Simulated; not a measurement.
# Ti2Rh: relaxation and properties, part 3 of 4

This session takes Ti2Rh and sets out to relax cell and atoms, compute bands, density of states and charges and measure the bulk modulus from energies at several volumes.

DFT r2SCAN, scalar-relativistic, plane waves, PAW. The steps go on from the part before.

## 5. Volume × 0.97

input.yaml

```yaml
crystal:
  lattice:
    - [-1.5093067383, 1.5093067383, 4.8548483142]
    - [1.5093067383, -1.5093067383, 4.8548483142]
    - [1.5093067383, 1.5093067383, -4.8548483142]
  atoms:
    - { symbol: Ti, position: [0.66157991, 0.66157991, 0.0] }
    - { symbol: Ti, position: [0.33842009, 0.33842009, 0.0] }
    - { symbol: Rh, position: [0.0, 0.0, 0.0] }
basis:
  ecutwfc: 500
kpoints:
  mp_grid: { grid: [20, 20, 20] }
hamiltonian:
  xc: r2scan
scf:
  occupations: { method: gaussian, width: 0.1 }
output:
  forces: true
  stress: true
  eigenvalues: true
relax:
  adjacent_minimum: "off"
  f_tol: 0.01
  max_steps: 30
  cell: { stress_tol: 0.1, fix: [volume] }
```

Command:

```bash
> dft run input.yaml --threads 1 --pin off --max-ram 2560MiB --backend cpu --events-out ev --progress --plain --runs-dir out
```

Log:

```text
Warning: RAYON_NUM_THREADS=1 ignored (pool sized by the plan → 1); use --threads N
basis.fft_grid_basis auto: the FFT boxes are laid along the combinations [[1, 0, 1], [0, 1, 1], [0, 0, 1]] of the cell's own vectors, 3.019, 3.019 and 5.303 Å long. The dense box has 24×24×40 points. Along the cell's own vectors, as sized, it would have 40×40×40, 2.78 times as many. Of the 16 symmetry operations that the crystal satisfies within crystal.symmetry.tolerance (time reversal apart; of a slab, those that keep its plane) the dense box along the cell's own vectors carries 16, and the one as laid loses 12 of those. basis.fft_grid_basis: typed keeps the cell's own vectors: state it where this run's energies or levels are differenced outside the engine with another run's, or held beside a run that keeps those vectors.
Engine: dft, aarch64-unknown-linux-gnu
Pseudopotentials: kind: paw
Pseudopotential: Ti, paw, valence charge 12, recommended cutoff 500 eV (meta_gga), Ti.paw
Pseudopotential: Rh, paw, valence charge 17, recommended cutoff 500 eV (meta_gga), Rh.paw
Functional definition: r2SCAN
  parameter k0 = 0.174
  parameter k1 = 0.065
  parameter a1 = 4.9479
  exchange = r2scan_x(k0 = k0, k1 = k1, a1 = a1)
  correlation = r2scan_c
Crystal: 3 atoms, lattice volume = 44.238 Å³
Basis set: ecut = 500 eV, 1165 PW (Γ), FFT grids on a1+a3, a2+a3, a3, exchange–correlation on 96×96×160 points (64 copies of the dense FFT grid, shifted against one another)
Bands: 25, of which v1, the nominal top of the filled ones, is band 21 counted from 1 (20 counted from 0)
Symmetry: 16 space group operations
Space group: I4/mmm (ITA 139), of the structure as read, at distance tolerance 3.5e-5 Å
k-points: 641 of 8000
Non-local potential: Ti, projectors of the file, l = 0: 3, l = 1: 2, l = 2: 3, l = 3: 1
Non-local potential: Rh, projectors of the file, l = 0: 3, l = 1: 2, l = 2: 2, l = 3: 1
PAW form: soft (Blöchl's): semilocal exchange-correlation on the pseudo side does not see the compensation charge
PAW frozen core: Ti, regenerated for the run's functional (the file was generated under x = pbe(κ = 0.804, μ = 0.2195149727645171), c = pbe(β = 0.06672455060314922))
PAW frozen core: Rh, regenerated for the run's functional (the file was generated under x = pbe(κ = 0.804, μ = 0.2195149727645171), c = pbe(β = 0.06672455060314922))
PAW one-centre angular grid: Ti, 590 points (default); XC on 160 Gauss nodes
PAW one-centre angular grid: Rh, 590 points (default); XC on 160 Gauss nodes
Initial density: superposition of atomic densities (neutral atoms: chi_scale 0, normalization atom), corrected by the library's trained network
Initial wavefunctions: pseudopotential atomic-orbital guess
Functional: x = r2scan, c = r2scan; τ floored in thin density (d = 2e-4 eV/Å³)
SCF iter   1: F=—  HF=-11426.008787 eV  |F-HF|=—  |Δ(HF+E_count)|=         —  Δρ=2.52e-2  dr2=5.16e-1  dr2_τ=4.42e-2  ethr=1.77e-3  ⟨swp⟩=3.4  Hψ=53719  notcnv=0
preconditioner: auto → Kerker (q_TF=auto, 2.694 Å⁻¹)  [metal: Δε(μ)=0.002 eV  Ē_g=4.566 eV  σ=0.100 eV  W_gap=0.01  n_scr=12 (ndim 8)  ℏωp=23.0 eV  f_vac=0.000  D(μ)=1.45/eV (n_scr^D=10)]
SCF iter   2: F=—  HF=-11426.027577 eV  |F-HF|=—  |Δ(HF+E_count)|=   1.88e-2  Δρ=1.37e-2  dr2=6.38e-2  dr2_τ=2.08e-2  ethr=1.26e-3  ⟨swp⟩=2.0  Hψ=23913  notcnv=0  defer=195
SCF iter   3: F=—  HF=-11426.026344 eV  |F-HF|=—  |Δ(HF+E_count)|=   1.23e-3  Δρ=5.55e-3  dr2=1.82e-2  dr2_τ=3.52e-4  ethr=1.56e-4  ⟨swp⟩=2.0  Hψ=23010  notcnv=0  defer=195
SCF iter   4: F=—  HF=-11426.025456 eV  |F-HF|=—  |Δ(HF+E_count)|=   8.89e-4  Δρ=1.93e-3  dr2=2.83e-3  dr2_τ=1.21e-4  ethr=4.44e-5  ⟨swp⟩=2.1  Hψ=18987  notcnv=0  defer=195
SCF iter   5: F=—  HF=-11426.025288 eV  |F-HF|=—  |Δ(HF+E_count)|=   1.67e-4  Δρ=5.21e-4  dr2=3.29e-4  dr2_τ=9.64e-6  ethr=6.89e-6  ⟨swp⟩=2.0  Hψ=21301  notcnv=0  defer=195
SCF iter   6: F=—  HF=-11426.025254 eV  |F-HF|=—  |Δ(HF+E_count)|=   3.42e-5  Δρ=1.17e-4  dr2=9.68e-6  dr2_τ=3.63e-7  ethr=8.02e-7  ⟨swp⟩=2.0  Hψ=20097  notcnv=0  defer=195
SCF iter   7: F=—  HF=-11426.025253 eV  |F-HF|=—  |Δ(HF+E_count)|=   1.04e-6  Δρ=4.66e-5  dr2=1.38e-6  dr2_τ=6.45e-8  ethr=2.36e-8  ⟨swp⟩=2.0  Hψ=21548  notcnv=0  defer=195
SCF iter   8: F=-11426.025253 eV  HF=-11426.025253 eV  |F-HF|=2.98e-8  |Δ(HF+E_count)|=   6.97e-9  Δρ=1.13e-5  dr2=7.56e-8  dr2_τ=1.70e-9  ethr=2.44e-10  ⟨swp⟩=4.3  Hψ=63149  notcnv=0
the search or the solves at the SCF's close seem to have found levels that the self-consistency loop had missed (the run counts 4). By its estimate they hold under 1e-12 electrons; where the run keeps them, the occupations were computed again with them
SCF 1 converged in 8 iterations: F = -11426.025253 eV  dr2 = 7.56e-8
relax step   1: F+E_penalty+E_count = -11426.02525294 eV  Δ(F+E_penalty+E_count) = +0.000e0 eV  max|allowed force component| = 1.070e-1 eV/Å  Δτ_max = 0.0000 Å  P = +5.746 GPa  Ω = 44.238 Å³  fix = [volume]  reactions: volume +5.746 GPa  (8 SCF iters, dr2 threshold 1.00e-7 eV, accepted)
Initial density: handed on by an earlier stage of this run
Initial wavefunctions: those handed on with the density
iter 1 solved again at ethr=1.16e-5 eV; its pass at ethr=3.10e-3 eV (dr2=4.77e-3 eV) is discarded
SCF iter   1: F=—  HF=-11426.019026 eV  |F-HF|=—  |Δ(HF+E_count)|=         —  Δρ=1.98e-3  dr2=4.76e-3  dr2_τ=1.17e-2  ethr=1.16e-5  ⟨swp⟩=2.2  Hψ=84054  notcnv=0
preconditioner: auto → Kerker (q_TF=auto, 2.694 Å⁻¹)  [metal: Δε(μ)=0.006 eV  Ē_g=4.342 eV  σ=0.100 eV  W_gap=0.03  n_scr=12 (ndim 8)  ℏωp=23.0 eV  f_vac=0.000  D(μ)=1.12/eV (n_scr^D=2)]
SCF iter   2: F=—  HF=-11426.025478 eV  |F-HF|=—  |Δ(HF+E_count)|=   6.45e-3  Δρ=1.01e-3  dr2=5.27e-4  dr2_τ=1.24e-4  ethr=1.16e-5  ⟨swp⟩=2.3  Hψ=25161  notcnv=0
SCF iter   3: F=—  HF=-11426.025457 eV  |F-HF|=—  |Δ(HF+E_count)|=   2.15e-5  Δρ=4.93e-4  dr2=3.35e-4  dr2_τ=4.82e-6  ethr=1.29e-6  ⟨swp⟩=2.2  Hψ=19532  notcnv=0
SCF iter   4: F=—  HF=-11426.025412 eV  |F-HF|=—  |Δ(HF+E_count)|=   4.51e-5  Δρ=1.91e-4  dr2=3.24e-5  dr2_τ=7.72e-7  ethr=8.17e-7  ⟨swp⟩=2.2  Hψ=19866  notcnv=0
SCF iter   5: F=—  HF=-11426.025402 eV  |F-HF|=—  |Δ(HF+E_count)|=   9.64e-6  Δρ=7.83e-5  dr2=3.69e-6  dr2_τ=1.61e-7  ethr=7.91e-8  ⟨swp⟩=2.0  Hψ=21422  notcnv=0
SCF iter   6: F=-11426.025402 eV  HF=-11426.025402 eV  |F-HF|=9.69e-9  |Δ(HF+E_count)|=   3.53e-7  Δρ=2.03e-5  dr2=1.52e-7  dr2_τ=2.02e-8  ethr=7.32e-10  ⟨swp⟩=3.2  Hψ=61152  notcnv=0
the search or the solves at the SCF's close seem to have found levels that the self-consistency loop had missed (the run counts 2). By its estimate they hold under 1e-12 electrons; where the run keeps them, the occupations were computed again with them
SCF 2 converged in 6 iterations: F = -11426.025402 eV  dr2 = 1.52e-7
relax step   2: F+E_penalty+E_count = -11426.02540182 eV  Δ(F+E_penalty+E_count) = -1.489e-4 eV  max|allowed force component| = 1.023e-1 eV/Å  Δτ_max = 0.0093 Å  P = +5.462 GPa  Ω = 44.238 Å³  energy of the carried Pulay correction = -1.011e-17 eV  fix = [volume]  reactions: volume +5.462 GPa  (6 SCF iters, dr2 threshold 3.00e-7 eV, accepted)
iter 1 solved again at ethr=2.60e-6 eV; its pass at ethr=3.10e-3 eV (dr2=1.07e-3 eV) is discarded
SCF iter   1: F=—  HF=-11426.024521 eV  |F-HF|=—  |Δ(HF+E_count)|=         —  Δρ=9.28e-4  dr2=1.06e-3  dr2_τ=2.70e-3  ethr=2.60e-6  ⟨swp⟩=1.2  Hψ=73505  notcnv=0
preconditioner: auto → Kerker (q_TF=auto, 2.694 Å⁻¹)  [metal: Δε(μ)=0.006 eV  Ē_g=4.369 eV  σ=0.100 eV  W_gap=0.03  n_scr=12 (ndim 8)  ℏωp=23.0 eV  f_vac=0.000  D(μ)=1.15/eV (n_scr^D=2)]
SCF iter   2: F=—  HF=-11426.025919 eV  |F-HF|=—  |Δ(HF+E_count)|=   1.40e-3  Δρ=4.69e-4  dr2=1.16e-4  dr2_τ=2.65e-5  ethr=2.58e-6  ⟨swp⟩=2.4  Hψ=25563  notcnv=0
SCF iter   3: F=—  HF=-11426.025908 eV  |F-HF|=—  |Δ(HF+E_count)|=   1.04e-5  Δρ=2.29e-4  dr2=7.50e-5  dr2_τ=1.11e-6  ethr=2.84e-7  ⟨swp⟩=2.2  Hψ=18783  notcnv=0
SCF iter   4: F=—  HF=-11426.025897 eV  |F-HF|=—  |Δ(HF+E_count)|=   1.18e-5  Δρ=8.19e-5  dr2=3.67e-6  dr2_τ=1.97e-7  ethr=1.83e-7  ⟨swp⟩=2.0  Hψ=20495  notcnv=0
SCF iter   5: F=—  HF=-11426.025896 eV  |F-HF|=—  |Δ(HF+E_count)|=   7.13e-7  Δρ=3.69e-5  dr2=5.20e-7  dr2_τ=5.11e-8  ethr=8.96e-9  ⟨swp⟩=2.0  Hψ=21412  notcnv=0
SCF iter   6: F=-11426.025896 eV  HF=-11426.025896 eV  |F-HF|=3.74e-9  |Δ(HF+E_count)|=   4.95e-8  Δρ=6.75e-6  dr2=1.38e-8  dr2_τ=2.51e-9  ethr=7.32e-10  ⟨swp⟩=4.3  Hψ=53160  notcnv=0
SCF 3 converged in 6 iterations: F = -11426.025896 eV  dr2 = 1.38e-8
relax step   3: F+E_penalty+E_count = -11426.02589589 eV  Δ(F+E_penalty+E_count) = -4.941e-4 eV  max|allowed force component| = 1.980e-3 eV/Å  Δτ_max = 0.0046 Å  P = +5.589 GPa  Ω = 44.238 Å³  energy of the carried Pulay correction = -3.369e-18 eV  fix = [volume]  reactions: volume +5.589 GPa  (6 SCF iters, dr2 threshold 3.00e-7 eV, accepted)
Initial wavefunctions: pseudopotential atomic-orbital guess (no wavefunctions were taken with the density)
iter 1 solved again at ethr=8.84e-9 eV; its pass at ethr=3.10e-3 eV (dr2=3.63e-6 eV) is discarded
SCF iter   1: F=—  HF=-11426.025894 eV  |F-HF|=—  |Δ(HF+E_count)|=         —  Δρ=9.52e-6  dr2=1.65e-8  dr2_τ=2.49e-8  ethr=8.84e-9  ⟨swp⟩=3.6  Hψ=106913  notcnv=0
preconditioner: auto → Kerker (q_TF=auto, 2.694 Å⁻¹)  [metal: Δε(μ)=0.005 eV  Ē_g=4.362 eV  σ=0.100 eV  W_gap=0.03  n_scr=12 (ndim 8)  ℏωp=23.0 eV  f_vac=0.000  D(μ)=1.14/eV (n_scr^D=2)]
SCF iter   2: F=—  HF=-11426.025894 eV  |F-HF|=—  |Δ(HF+E_count)|=   1.23e-8  Δρ=5.34e-6  dr2=7.79e-9  dr2_τ=1.29e-9  ethr=4.03e-11  ⟨swp⟩=2.2  Hψ=25502  notcnv=0
SCF iter   3: F=—  HF=-11426.025894 eV  |F-HF|=—  |Δ(HF+E_count)|=   4.17e-9  Δρ=3.17e-6  dr2=5.54e-9  dr2_τ=5.69e-10  ethr=1.90e-11  ⟨swp⟩=2.0  Hψ=20863  notcnv=0
SCF iter   4: F=—  HF=-11426.025894 eV  |F-HF|=—  |Δ(HF+E_count)|=  7.28e-12  Δρ=7.95e-7  dr2=3.63e-10  dr2_τ=2.27e-11  ethr=1.35e-11  ⟨swp⟩=2.2  Hψ=19049  notcnv=0
SCF iter   5: F=-11426.025894 eV  HF=-11426.025894 eV  |F-HF|=7.28e-12  |Δ(HF+E_count)|=  3.64e-11  Δρ=2.84e-7  dr2=4.02e-11  dr2_τ=3.94e-12  ethr=1.00e-12  ⟨swp⟩=4.0  Hψ=57909  notcnv=0
SCF 4 converged in 5 iterations: F = -11426.025894 eV  dr2 = 4.02e-11
relax step   4: F+E_penalty+E_count = -11426.02589429 eV  Δ(F+E_penalty+E_count) = +1.595e-6 eV  max|allowed force component| = 2.077e-3 eV/Å  Δτ_max = 0.0000 Å  P = +5.588 GPa  Ω = 44.238 Å³  fix = [volume]  reactions: volume +5.588 GPa  stress off target by 3.12e-2 GPa on what of the cell is left free  SCF on the basis re-selected at this cell (its energy is not comparable with the rows above)  (5 SCF iters)
basis re-selected at this cell: Δ(F+E_penalty+E_count) = +1.595e-6 eV, ΔP = -0.000 GPa vs the last step (what re-selecting the basis moved, of the pressure what is left beyond the Pulay correction that the steps carried, after the strain that the cell walked since its last selection, with what the two solves' SCF thresholds leave and, on support functions, any second-order correction that the steps lacked; it is no measure of the basis error at this ecutwfc). This SCF's stress stands 3.12e-2 GPa from its target on what of the cell is left free (relax.cell.stress_tol is 1.00e-1 GPa) and its largest allowed force component is 2.08e-3 eV/Å (relax.f_tol is 1.00e-2 eV/Å): within both
SCF converged after 5 iterations
Free energy (F): -11426.025894 eV
Harris-Foulkes:  -11426.025894 eV  (|F-HF|=7.28e-12)
Internal energy: -11426.020194 eV  (E = F + TS)
E sigma→0 (E₀):  -11426.023044 eV
Entropy (-TS):   -0.005700 eV (-1.900 meV/atom)
Fermi energy:    17.668040 eV
--- Per-component energies (eV) ---
  E_band       = -424.650829
  E_kinetic    = 1123.595138
  E_local      = -3252.124762  (includes V_loc(G=0)·N_el)
  E_nonlocal   = 368.254589
  E_hartree    = 1257.441499
  E_xc         = -405.345740
  E_vxc        = -584.174537  (∫ρ·V_xc dr)
  E_paw        = -5717.714665  (= ΣΔE_a)
  E_vpaw       = -635.125361  (= ΣTr[D̂ρ^β])
  E_aug_tail   = 0.000805  (compensation charges beyond the density's cutoff)
  E_vtau       = 40.040536  (kinetic-family band-sum trace: ∫τ·v_τ [+ j·A + Jᵃ·Aᵃ] dr)
  E_ewald      = -4799.250184
  E_core_change = -0.876874  (= ΣΔE_core)
  E_smearing   = -0.005700  (= −TS)
  E_closure    = -0.000000  (closes the sum)
  Σ components = -11426.025894   (vs F -11426.025894, Δ=0.00e0)
--- Forces (eV/Å), atoms counted from 1 ---
  atom   1  Ti     0.00000000    -0.00000000     0.00207683
  atom   2  Ti     0.00000000    -0.00000000    -0.00207683
  atom   3  Rh    -0.00000000     0.00000000    -0.00000000
  max |Σ_I F_I| component: 4.86e-17 eV/Å
--- Stress (GPa, compression-positive) ---
        5.572806       0.000000      -0.000000
        0.000000       5.572806       0.000000
       -0.000000       0.000000       5.619665
  P = ⅓ Tr σ = 5.5884 GPa (55.884 kbar)
--- Band table (eV; the first three rows and the last of 641) ---
  k-point 0: bands = ["-63.5464", "-41.4553", "-41.2795", "-30.6828", "-30.5655", "-30.5655", "-16.8526", "-16.5802", "-16.5802", "-16.3526", "-16.3029", "-16.3029", "10.2514", "12.8195", "12.8869", "14.9782", "15.1447", "15.1447", "15.7030", "15.9399", "19.2193", "19.2193", "19.4020", "19.5104", "19.9452"]
  k-point 1: bands = ["-63.5460", "-41.4520", "-41.2801", "-30.6826", "-30.5684", "-30.5683", "-16.8504", "-16.5880", "-16.5877", "-16.3455", "-16.3143", "-16.3068", "10.3614", "12.8698", "12.9461", "14.8112", "15.0333", "15.3694", "15.6336", "16.0571", "19.0748", "19.1729", "19.2248", "19.3930", "19.7303"]
  k-point 2: bands = ["-63.5446", "-41.4424", "-41.2819", "-30.6817", "-30.5769", "-30.5764", "-16.8450", "-16.6108", "-16.6060", "-16.3461", "-16.3290", "-16.3182", "10.6827", "13.0201", "13.1179", "14.6115", "14.8104", "15.4264", "15.7159", "16.2870", "18.5291", "18.8206", "19.2569", "19.3710", "19.6493"]
  k-point 640: bands = ["-63.5464", "-41.4496", "-41.2858", "-30.6812", "-30.5656", "-30.5656", "-16.7480", "-16.5801", "-16.5801", "-16.4654", "-16.3023", "-16.3023", "11.5722", "12.5806", "12.6913", "12.9352", "15.0660", "15.0660", "15.7570", "17.0678", "18.3819", "18.4766", "18.4766", "18.9785", "19.7803"]
--- Relaxed structure (3 steps of the walk, 3 accepted, 1 SCFs on fresh bases) ---
  F+E_penalty+E_count = -11426.02589429 eV   max|allowed force component| = 2.077e-3 eV/Å   (the final SCF, on the basis selected at the relaxed cell)
  cell:  # Å, volume = 44.2375 Å³
    - [-1.5110775243341672, 1.5110775243341672, 4.843476481541087]
    - [1.5110775243341672, -1.5110775243341672, 4.843476481541087]
    - [1.5110775243341672, 1.5110775243341672, -4.843476481541087]
  atoms:
    - { symbol: Ti, position: [0.662068895223815, 0.662068895223815, -2.789056829727529e-36] }
    - { symbol: Ti, position: [0.3379311047761851, 0.3379311047761851, -7.496730020261492e-36] }
    - { symbol: Rh, position: [-8.93294374874131e-20, -8.93294374874131e-20, 4.8183656327397306e-36] }
```

Wall time 5.9 min (1 thread of Arm Neoverse V1, shared host); peak memory 1 GiB.

Step by step:

```
step  E - E(step 1) (eV/cell)  largest force component (eV/Å)  pressure (GPa)  volume (Å³)
   1                   0.0000                          0.1070            5.75        44.24
   2                  -0.0001                          0.1023            5.46        44.24
   3                  -0.0006                          0.0020            5.59        44.24
   4                  -0.0006                          0.0021            5.59        44.24
```

Step 1 is the start. Step 4 repeats the geometry before it on a plane-wave basis chosen anew for that cell, so its energy need not be comparable with the rows above.

Lengths and angles in the start's conventional setting:

|  | before | after | change |
| --- | --- | --- | --- |
| a (Å) | 3.019 | 3.022 | +0.1 % |
| b (Å) | 3.019 | 3.022 | +0.1 % |
| c (Å) | 9.710 | 9.687 | -0.2 % |
| volume (Å³/atom) | 14.75 | 14.75 | 0.0 % |
| shortest distance (Å) | 2.649 | 2.652 | +0.1 % |
| space group (0.01 Å) | I4/mmm | I4/mmm | same |

The run keeps the 16 symmetry operations of the start, so it could not have lowered the symmetry.

(Part 3 of 4 ends here.)
